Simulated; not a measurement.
# ZnPt: a jump into a vacancy on the Pt sites, part 2 of 2

Aim: for ZnPt, find the energy that an atom of Pt needs to jump into a neighbouring vacancy.

DFT PBE, scalar-relativistic, plane waves, PAW. The steps go on from the part before.

## 4. The atom set half-way, relaxed in that symmetry

input.yaml reads:

```yaml
crystal:
  lattice:
    - [5.7546334924, -5.7546334924, 0.0]
    - [-5.7546334924, -5.7546334924, 0.0]
    - [0.0, 5.7546334924, -7.0506437822]
  atoms:
    - { symbol: Zn, position: [0.125, 0.375, 0.75] }
    - { symbol: Zn, position: [0.125, 0.375, 0.25] }
    - { symbol: Zn, position: [0.875, 0.125, 0.75] }
    - { symbol: Zn, position: [0.875, 0.125, 0.25] }
    - { symbol: Zn, position: [0.625, 0.375, 0.75] }
    - { symbol: Zn, position: [0.625, 0.375, 0.25] }
    - { symbol: Zn, position: [0.375, 0.125, 0.75] }
    - { symbol: Zn, position: [0.375, 0.125, 0.25] }
    - { symbol: Zn, position: [0.125, 0.875, 0.75] }
    - { symbol: Zn, position: [0.125, 0.875, 0.25] }
    - { symbol: Zn, position: [0.875, 0.625, 0.75] }
    - { symbol: Zn, position: [0.875, 0.625, 0.25] }
    - { symbol: Zn, position: [0.625, 0.875, 0.75] }
    - { symbol: Zn, position: [0.625, 0.875, 0.25] }
    - { symbol: Zn, position: [0.375, 0.625, 0.75] }
    - { symbol: Zn, position: [0.375, 0.625, 0.25] }
    - { symbol: Pt, position: [0.25, 0.25, 0.0] }
    - { symbol: Pt, position: [0.125, 0.125, 0.5] }
    - { symbol: Pt, position: [1.0, 1.0, 0.0] }
    - { symbol: Pt, position: [0.75, 0.25, 0.5] }
    - { symbol: Pt, position: [0.75, 0.25, 0.0] }
    - { symbol: Pt, position: [0.5, 0.0, 0.5] }
    - { symbol: Pt, position: [0.5, 0.0, 0.0] }
    - { symbol: Pt, position: [0.25, 0.75, 0.5] }
    - { symbol: Pt, position: [0.25, 0.75, 0.0] }
    - { symbol: Pt, position: [0.0, 0.5, 0.5] }
    - { symbol: Pt, position: [0.0, 0.5, 0.0] }
    - { symbol: Pt, position: [0.75, 0.75, 0.5] }
    - { symbol: Pt, position: [0.75, 0.75, 0.0] }
    - { symbol: Pt, position: [0.5, 0.5, 0.5] }
    - { symbol: Pt, position: [0.5, 0.5, 0.0] }
basis:
  ecutwfc: 420
kpoints:
  mp_grid: { grid: [4, 4, 4] }
hamiltonian:
  xc: pbe
scf:
  occupations: { method: gaussian, width: 0.1 }
output:
  forces: true
  stress: true
  eigenvalues: true
  write_density: true
  write_potential: true
  elf: true
  volumetric_format: npy
relax:
  adjacent_minimum: "off"
  f_tol: 0.02
  max_steps: 60
  escape_saddle: false
```

On the command line:

```bash
dft run input.yaml --threads 4 --pin off --max-ram 2560MiB --backend cpu --events-out ev --progress --plain --runs-dir out
```

Log:

```text
Warning: output.stress: scf.convergence.dr2_threshold = 1e-7 eV (the SCF's general default) is looser than the 3.1e-9 eV advised for a printed stress (1e-10 eV for each atom of the cell: 31). What an SCF threshold leaves in a stress goes as its square root, and in the free energy as the threshold itself, and one threshold admits the most on a small cell: of the crystals measured, under no hybrid functional and no lock of the moments, on runs that ended without the residual-converged pass, on stresses that held no estimate of that error, the worst erred by over 100 MPa in a component at 1e-7 eV an atom and by under 5 at 1e-10. Every solve of this run answers to scf.convergence.dr2_threshold, and the tensor of one is reported: a single SCF on the reported geometry and on this run's grids (its basis.xc_grid and basis.ecutrho_ratio typed), with scf.convergence.dr2_threshold at 3.1e-9 eV or tighter, prints it and tightens no other solve. Else set scf.convergence.dr2_threshold to 3.1e-9 eV or tighter. The threshold is an SCF's pass mark: one that does not reach it within its budget of iterations ends unconverged, or closes short of it on a stop that the run arms, and scf.convergence.dr2_threshold's page says what that costs each kind of run
Engine: dft, x86_64-unknown-linux-gnu
Pseudopotentials: kind: paw
Pseudopotential: Zn, paw, valence charge 12, recommended cutoff 420 eV (normal), Zn.paw
Pseudopotential: Pt, paw, valence charge 18, recommended cutoff 420 eV (normal), Pt.paw
Functional definition: PBE
  parameter kappa = 0.804
  parameter beta = 0.06672455060314922
  exchange = pbe_x(kappa = kappa, mu = beta*pi^2/3)
  correlation = pbe_c(beta = beta)
Crystal: 31 atoms, lattice volume = 466.976 Å³
Basis set: ecut = 420 eV, 9099 PW (Γ), exchange–correlation on 120×120×128 points (8 copies of the dense FFT grid, shifted against one another)
Bands: 278, of which v1, the nominal top of the filled ones, is band 231 counted from 1 (230 counted from 0)
Symmetry: 8 space group operations
Space group: Fmmm (ITA 69), of the structure as read, at distance tolerance 7.8e-5 Å
k-points: 18 of 64
Non-local potential: Zn, projectors of the file, l = 0: 2, l = 1: 2, l = 2: 3, l = 3: 1
Non-local potential: Pt, projectors of the file, l = 0: 3, l = 1: 2, l = 2: 2, l = 3: 1
PAW form: soft (Blöchl's): semilocal exchange-correlation on the pseudo side does not see the compensation charge
PAW one-centre angular grid: Zn, 590 points (default); XC on 64 Gauss nodes
PAW one-centre angular grid: Pt, 590 points (default); XC on 64 Gauss nodes
Initial density: superposition of atomic densities (neutral atoms: chi_scale 0, normalization atom), corrected by the library's trained network
Initial wavefunctions: pseudopotential atomic-orbital guess
Functional: x = pbe(κ = 0.804, μ = 0.2195149727645171), c = pbe(β = 0.06672455060314922)
SCF iter   1: F=—  HF=-240963.413231 eV  |F-HF|=—  |Δ(HF+E_count)|=         —  Δρ=4.66e-3  dr2=1.01e-1  ethr=1.77e-3  ⟨swp⟩=5.2  Hψ=18402  notcnv=0  defer=186
preconditioner: auto → Kerker (q_TF=auto, 2.723 Å⁻¹)  [metal: Δε(μ)=0.016 eV  Ē_g=10.012 eV  σ=0.100 eV  W_gap=0.09  n_scr=154 (ndim 8)  ℏωp=31.8 eV  f_vac=0.001  D(μ)=7.54/eV (n_scr^D=34)]
SCF iter   2: F=—  HF=-240963.402788 eV  |F-HF|=—  |Δ(HF+E_count)|=   1.04e-2  Δρ=2.46e-3  dr2=3.42e-2  ethr=2.19e-5  ⟨swp⟩=1.9  Hψ=6264  notcnv=0  defer=263
SCF iter   3: F=—  HF=-240963.397920 eV  |F-HF|=—  |Δ(HF+E_count)|=   4.87e-3  Δρ=6.54e-4  dr2=2.67e-3  ethr=7.41e-6  ⟨swp⟩=2.0  Hψ=7426  notcnv=0  defer=263
SCF iter   4: F=—  HF=-240963.398358 eV  |F-HF|=—  |Δ(HF+E_count)|=   4.38e-4  Δρ=3.46e-4  dr2=8.46e-4  ethr=5.78e-7  ⟨swp⟩=2.0  Hψ=7428  notcnv=0  defer=263
SCF iter   5: F=—  HF=-240963.398170 eV  |F-HF|=—  |Δ(HF+E_count)|=   1.88e-4  Δρ=1.20e-4  dr2=2.38e-4  ethr=1.83e-7  ⟨swp⟩=2.0  Hψ=7206  notcnv=0  defer=263
SCF iter   6: F=—  HF=-240963.398127 eV  |F-HF|=—  |Δ(HF+E_count)|=   4.28e-5  Δρ=3.13e-5  dr2=2.48e-5  ethr=5.15e-8  ⟨swp⟩=2.0  Hψ=5924  notcnv=0  defer=263
SCF iter   7: F=-240963.398122 eV  HF=-240963.398124 eV  |F-HF|=1.99e-6  |Δ(HF+E_count)|=   3.09e-6  Δρ=1.19e-5  dr2=2.27e-6  ethr=2.16e-9  ⟨swp⟩=15.5  Hψ=45735  notcnv=0
SCF 1 converged in 7 iterations: F = -240963.398122 eV  dr2 = 2.27e-6
  Residual-converged pass: ⟨swp⟩=1.0  Hψ=5076  notcnv=0  max |occ|·‖R‖ = 7.0e-9 eV (tolerance 1.0e-8 eV)  dr2=2.27e-6  dr2_onsite=1.78e-7  max |Δocc| = 2.4e-11
relax step   1: F+E_penalty+E_count = -240963.39812235 eV  Δ(F+E_penalty+E_count) = +0.000e0 eV  max|allowed force component| = 2.168e0 eV/Å  Δτ_max = 0.0000 Å  (7 SCF iters, dr2 threshold 1.00e-5 eV, accepted)
[... 12 lines left out ...]
relax step   2: F+E_penalty+E_count = -240964.41734297 eV  Δ(F+E_penalty+E_count) = -1.019e0 eV  max|allowed force component| = 4.448e-1 eV/Å  Δτ_max = 0.1447 Å  (7 SCF iters, dr2 threshold 1.00e-4 eV, accepted)
[... 9 lines left out ...]
relax step   3: F+E_penalty+E_count = -240964.51521856 eV  Δ(F+E_penalty+E_count) = -9.788e-2 eV  max|allowed force component| = 5.172e-2 eV/Å  Δτ_max = 0.0697 Å  (7 SCF iters, dr2 threshold 1.24e-5 eV, accepted)
[... 9 lines left out ...]
relax step   4: F+E_penalty+E_count = -240964.51813096 eV  Δ(F+E_penalty+E_count) = -2.912e-3 eV  max|allowed force component| = 4.117e-3 eV/Å  Δτ_max = 0.0109 Å  (7 SCF iters, accepted)
SCF converged after 7 iterations
Free energy (F): -240964.518131 eV
Harris-Foulkes:  -240964.518131 eV  (|F-HF|=5.23e-8)
Internal energy: -240964.479224 eV  (E = F + TS)
E sigma→0 (E₀):  -240964.498677 eV
Entropy (-TS):   -0.038907 eV (-1.255 meV/atom)
Fermi energy:    16.750572 eV
--- Per-component energies (eV) ---
  E_band       = -1681.697920
  E_kinetic    = 11681.495944
  E_local      = -49105.654780  (includes V_loc(G=0)·N_el)
  E_nonlocal   = 12801.634007
  E_hartree    = 19491.255566
  E_xc         = -6133.889012
  E_vxc        = -5390.210516  (∫ρ·V_xc dr)
  E_paw        = -171040.355796  (= ΣΔE_a)
  E_vpaw       = -10651.463136  (= ΣTr[D̂ρ^β])
  E_aug_tail   = -0.002827  (compensation charges beyond the density's cutoff)
  E_ewald      = -58658.962325
  E_smearing   = -0.038907  (= −TS)
  E_closure    = -0.000000  (closes the sum)
  Σ components = -240964.518131   (vs F -240964.518131, Δ=0.00e0)
--- Forces (eV/Å), atoms counted from 1 ---
  atom   1  Zn     0.00411667     0.00000000    -0.00064507
  atom   2  Zn     0.00027232    -0.00283463     0.00305124
  atom   3  Zn     0.00027232     0.00283463    -0.00305124
  atom   4  Zn     0.00411667     0.00000000     0.00064507
  atom   5  Zn    -0.00027232    -0.00283463    -0.00305124
  atom   6  Zn    -0.00295965     0.00000000    -0.00202695
  atom   7  Zn    -0.00411667     0.00000000    -0.00064507
  atom   8  Zn    -0.00027232    -0.00283463     0.00305124
  atom   9  Zn    -0.00027232     0.00283463    -0.00305124
  atom  10  Zn    -0.00411667     0.00000000     0.00064507
  atom  11  Zn    -0.00295965     0.00000000     0.00202695
  atom  12  Zn    -0.00027232     0.00283463     0.00305124
  atom  13  Zn     0.00295965     0.00000000     0.00202695
  atom  14  Zn     0.00027232     0.00283463     0.00305124
  atom  15  Zn     0.00027232    -0.00283463    -0.00305124
  atom  16  Zn     0.00295965     0.00000000    -0.00202695
  atom  17  Pt     0.00000000     0.00311336    -0.00110539
  atom  18  Pt     0.00000000     0.00000000     0.00000000
  atom  19  Pt     0.00000000    -0.00311336     0.00110539
  atom  20  Pt    -0.00337775    -0.00099064     0.00000000
  atom  21  Pt     0.00000000    -0.00043580     0.00000000
  atom  22  Pt     0.00337775     0.00099064     0.00000000
  atom  23  Pt     0.00000000     0.00043580     0.00000000
  atom  24  Pt     0.00337775    -0.00099064     0.00000000
  atom  25  Pt     0.00000000    -0.00043580     0.00000000
  atom  26  Pt    -0.00337775     0.00099064     0.00000000
  atom  27  Pt     0.00000000     0.00043580     0.00000000
  atom  28  Pt     0.00000000     0.00365252     0.00000000
  atom  29  Pt     0.00000000     0.00311336     0.00110539
  atom  30  Pt     0.00000000    -0.00365252     0.00000000
  atom  31  Pt     0.00000000    -0.00311336    -0.00110539
  max |Σ_I F_I| component: 1.34e-17 eV/Å
--- Stress (GPa, compression-positive) ---
       -0.949200       0.000000       0.000000
        0.000000      -0.286097       0.000000
        0.000000       0.000000       0.359649
  P = ⅓ Tr σ = -0.2919 GPa (-2.919 kbar)
--- Band table (eV; the first three rows and the last of 18) ---
  k-point 0: bands = ["-81.5299", "-81.5275", "-81.5248", "-81.5229", "-81.4952", "-81.4939", "-81.4890", "-81.4871", "-81.4580", "-81.4557", "-81.4533", "-81.4511", "-81.3477", "-81.3449", "-80.8173", "-35.8689", "-35.8544", "-35.8470", "-35.8365", "-35.8138", "-35.8040", "-35.8013", "-35.7770", "-35.7721", "-35.7689", "-35.7656", "-35.7543", "-35.7519", "-35.7507", "-35.7507", "-35.7456", "-35.7398", "-35.7316", "-35.7270", "-35.7122", "-35.7101", "-35.7060", "-35.7055", "-35.6959", "-35.6954", "-35.6935", "-35.6923", "-35.6907", "-35.6862", "-35.6784", "-35.6749", "-35.6707", "-35.6676", "-35.6582", "-35.6561", "-35.6427", "-35.6408", "-35.6354", "-35.5902", "-35.5816", "-35.5750", "-35.4978", "-35.2289", "-35.1963", "-34.8407", "6.6594", "8.9440", "8.9627", "9.0036", "9.0450", "9.0593", "9.1018", "9.1401", "9.1474", "9.1899", "9.2208", "9.2236", "9.2486", "9.2854", "9.2921", "9.3075", "9.3178", "9.3182", "9.3373", "9.4013", "9.4287", "9.4541", "9.4848", "9.4932", "9.4950", "9.5633", "9.5694", "9.5742", "9.5811", "9.5900", "9.6021", "9.6032", "9.6168", "9.6234", "9.6270", "9.6283", "9.6421", "9.6500", "9.6520", "9.6623", "9.6642", "9.6893", "9.6921", "9.6947", "9.7045", "9.7059", "9.7096", "9.7117", "9.7178", "9.7189", "9.7288", "9.7452", "9.7456", "9.7485", "9.7517", "9.7562", "9.7657", "9.7670", "9.7800", "9.7834", "9.7886", "9.8032", "9.8078", "9.8114", "9.8358", "9.8366", "9.8476", "9.8700", "9.8741", "9.8872", "9.8911", "9.9438", "9.9594", "9.9814", "10.0371", "10.0559", "10.0605", "10.0656", "10.1033", "10.1130", "10.1246", "10.1350", "10.1592", "10.1685", "10.2001", "10.2081", "10.2359", "10.3247", "10.3266", "10.3297", "10.6898", "10.8492", "10.9433", "11.2897", "11.3044", "11.3787", "11.9564", "11.9594", "11.9894", "12.0155", "12.4409", "12.5429", "12.5890", "12.6109", "12.6922", "12.7130", "12.7974", "12.8091", "12.8127", "12.8410", "12.8747", "12.9426", "12.9995", "13.0135", "13.0667", "13.2248", "13.2555", "13.2726", "13.2828", "13.3310", "13.3609", "13.4433", "13.4651", "13.5921", "13.6942", "13.8507", "13.9246", "13.9468", "13.9817", "13.9886", "14.0750", "14.1067", "14.1121", "14.1428", "14.1528", "14.1596", "14.1611", "14.2003", "14.2087", "14.2187", "14.2419", "14.2668", "14.2740", "14.2820", "14.3114", "14.3396", "14.5820", "14.6101", "14.6115", "14.6119", "14.6269", "14.7650", "14.7955", "14.7963", "14.8077", "14.8408", "14.8493", "15.1222", "15.1242", "15.1364", "15.1566", "15.1759", "15.1937", "15.3472", "15.4125", "15.4168", "15.7170", "15.7217", "15.8590", "16.0020", "16.1262", "16.8403", "16.8508", "17.2290", "17.6166", "17.6357", "19.0074", "19.2588", "19.4464", "19.5793", "19.5921", "19.6888", "19.7655", "19.8365", "19.8675", "19.9913", "20.1086", "20.3472", "20.5732", "20.7301", "21.1984", "21.6836", "21.9835", "22.0169", "22.0853", "22.2278", "22.2293", "22.3350", "22.3959", "22.4043", "22.5782", "22.6202", "22.6431", "22.6828", "22.8342", "22.8431", "22.9272", "23.2620", "23.3387", "23.3587", "23.3803", "23.4042", "23.4479", "23.7006", "25.2486", "25.3574", "25.4484", "25.5316"]
[... 3 lines left out ...]
--- Relaxed structure (4 steps of the walk, 4 accepted, 0 SCFs on fresh bases) ---
  F+E_penalty+E_count = -240964.51813096 eV   max|allowed force component| = 4.117e-3 eV/Å
  atoms:
    - { symbol: Zn, position: [0.13077222743282374, 0.39485104086331685, 0.7756232682961406] }
    - { symbol: Zn, position: [0.13031699598917432, 0.3736297771476059, 0.26340739815642883] }
    - { symbol: Zn, position: [0.876370222852394, 0.11968300401082585, 0.7365926018435712] }
    - { symbol: Zn, position: [0.8551489591366831, 0.1192277725671763, 0.22437673170385938] }
    - { symbol: Zn, position: [0.6102223789911772, 0.3669095978327455, 0.7365926018435712] }
    - { symbol: Zn, position: [0.6241136162038777, 0.37303394623193814, 0.24714756243581593] }
    - { symbol: Zn, position: [0.39485104086331685, 0.13077222743282374, 0.7756232682961406] }
    - { symbol: Zn, position: [0.3736297771476059, 0.13031699598917432, 0.26340739815642883] }
    - { symbol: Zn, position: [0.11968300401082585, 0.876370222852394, 0.7365926018435712] }
    - { symbol: Zn, position: [0.1192277725671763, 0.8551489591366831, 0.22437673170385938] }
    - { symbol: Zn, position: [0.8769660537680619, 0.6258863837961223, 0.7528524375641842] }
    - { symbol: Zn, position: [0.8830904021672544, 0.639777621008823, 0.26340739815642883] }
    - { symbol: Zn, position: [0.6258863837961223, 0.8769660537680619, 0.7528524375641842] }
    - { symbol: Zn, position: [0.639777621008823, 0.8830904021672544, 0.26340739815642883] }
    - { symbol: Zn, position: [0.3669095978327455, 0.6102223789911772, 0.7365926018435712] }
    - { symbol: Zn, position: [0.37303394623193814, 0.6241136162038777, 0.24714756243581593] }
    - { symbol: Pt, position: [0.2500250422520244, 0.2500250422520244, 0.00696441710423004] }
    - { symbol: Pt, position: [0.12499999999999997, 0.12499999999999997, 0.49999999999999994] }
    - { symbol: Pt, position: [0.9999749577479756, 0.9999749577479756, -0.006964417104230039] }
    - { symbol: Pt, position: [0.7556213456284507, 0.25041442735817665, 0.49999999999999994] }
    - { symbol: Pt, position: [0.7558945157790947, 0.2558945157790947, -3.452463099459775e-19] }
    - { symbol: Pt, position: [0.49437865437154926, -0.00041442735817662224, 0.49999999999999994] }
    - { symbol: Pt, position: [0.4941054842209053, -0.00589451577909475, -3.452463099459775e-19] }
    - { symbol: Pt, position: [0.25041442735817665, 0.7556213456284507, 0.49999999999999994] }
    - { symbol: Pt, position: [0.2558945157790947, 0.7558945157790947, -3.452463099459775e-19] }
    - { symbol: Pt, position: [-0.00041442735817662224, 0.49437865437154926, 0.49999999999999994] }
    - { symbol: Pt, position: [-0.00589451577909475, 0.4941054842209053, -3.452463099459775e-19] }
    - { symbol: Pt, position: [0.7509028169870161, 0.7509028169870161, 0.49999999999999994] }
    - { symbol: Pt, position: [0.7430606251477944, 0.7430606251477944, -0.00696441710423004] }
    - { symbol: Pt, position: [0.4990971830129838, 0.4990971830129838, 0.49999999999999994] }
    - { symbol: Pt, position: [0.5069393748522057, 0.5069393748522057, 0.006964417104230039] }
```

It took 3.3 min on 4 threads of Intel Xeon at 2.30GHz, shared host; peak memory 2 GiB.

Relaxation path:

| step | E - E(step 1) (eV/cell) | largest force component (eV/Å) |
| --- | --- | --- |
| 1 | 0.0000 | 2.1682 |
| 2 | -1.0192 | 0.4448 |
| 3 | -1.1171 | 0.0517 |
| 4 | -1.1200 | 0.0041 |

Step 1 is the start.

Density in a lattice plane of the grid's cell (edges 8.14 and 9.10 Å, at 0.119 of the third edge), which holds Zn and Pt.

Values in e/Å³, 12 rows by 10 columns:
```
 0.27  0.35  1.05  0.40  0.28  0.29  0.31  0.92  0.41  0.24
 0.35  0.27  0.30  0.28  3.25  0.71  0.27  0.32  0.22  0.70
 0.36  0.11  0.13  1.33 23.21  0.39  0.16  0.15  1.36 27.57
 0.10  0.12  0.28  0.56  0.41  0.28  0.36  0.24  1.47  1.02
 0.15  1.56  2.74  0.33  0.25  1.26  0.80  0.24  0.27  0.13
 0.70 10.98  4.96  0.21  0.34  0.98  0.35  0.46  0.50  0.15
 1.06  4.01  0.46  0.11  0.24  0.27  0.31  1.08  0.43  0.18
 0.39  0.22  0.09  0.24  1.97  0.39  0.26  0.34  0.24  0.54
 0.22  0.10  0.14  3.37 18.65  0.27  0.16  0.18  2.66 12.62
 0.25  0.34  0.25  0.81  0.41  0.26  0.35  0.31  3.92  0.95
 1.04  0.88  0.26  0.24  0.27  1.08  0.71  0.26  0.30  0.27
 1.15  0.44  0.55  0.51  0.40  0.81  0.32  0.40  0.46  0.38
```
Columns run along the first of these edges and rows up along the second, over one cell in 10 and 12 even steps from the bottom left corner. Atoms in the plane (fractional): Zn at (0.88, 0.74), Zn at (0.86, 0.22), Zn at (0.39, 0.78), Zn at (0.37, 0.26), Pt at (0.12, 0.50).

ELF in the same plane.

Ten even steps from ' ' (0.00) to '@' (0.68):
```
==========++==--============--==++==--======
--======++++====--------======++++======----
::--==========--::....::--========----::::::
::--====----::::      ::::--------::::..  ..
::::::::::::::      ..::--::::::::::      ..
::....::::----....::::----------::::      ::
..::--======----::----==========::::::::::::
::--++****++====----==++**++====--------::::
--++%%@@@@##==------++****==--========------
==%%@@@@@@**------==++++==--==--======------
++@@@@@@##==------==========--==++++==------
++**##**==--::::--------======++++====--====
======--::::::::::::::::--==========--------
----::::..::::..    ..::----------::::....::
::::::::::::::      ..::::::::--::::      ::
----====--::::    ::::----------::..    ..::
==========--::::::::--========--::......::--
==++++====--------====++++======--::::--====
****======------======**++==--==============
++============--======++==--==--============
```
Columns run along the first of these edges and rows up along the second, over one cell in 22 and 20 even steps from the bottom left corner. Atoms in the plane (fractional): Zn at (0.88, 0.74), Zn at (0.86, 0.22), Zn at (0.39, 0.78), Zn at (0.37, 0.26), Pt at (0.12, 0.50).

Both are smooth fields of the valence electrons: close to the nuclei they are not physical.

## 5. What came out

The summary covers parts 1 to 2.

```
                                quantity    value
half-way point above the relaxed vacancy  1.65 eV
```

The half-way point lies 1.65 eV above the relaxed vacancy, with the atom 0.00 Å off the straight line; that is the barrier if the point is a first-order saddle. A cell of 31 atoms lets the vacancy feel its images, so the value is not converged with size. Spin-orbit coupling is left out for Pt.
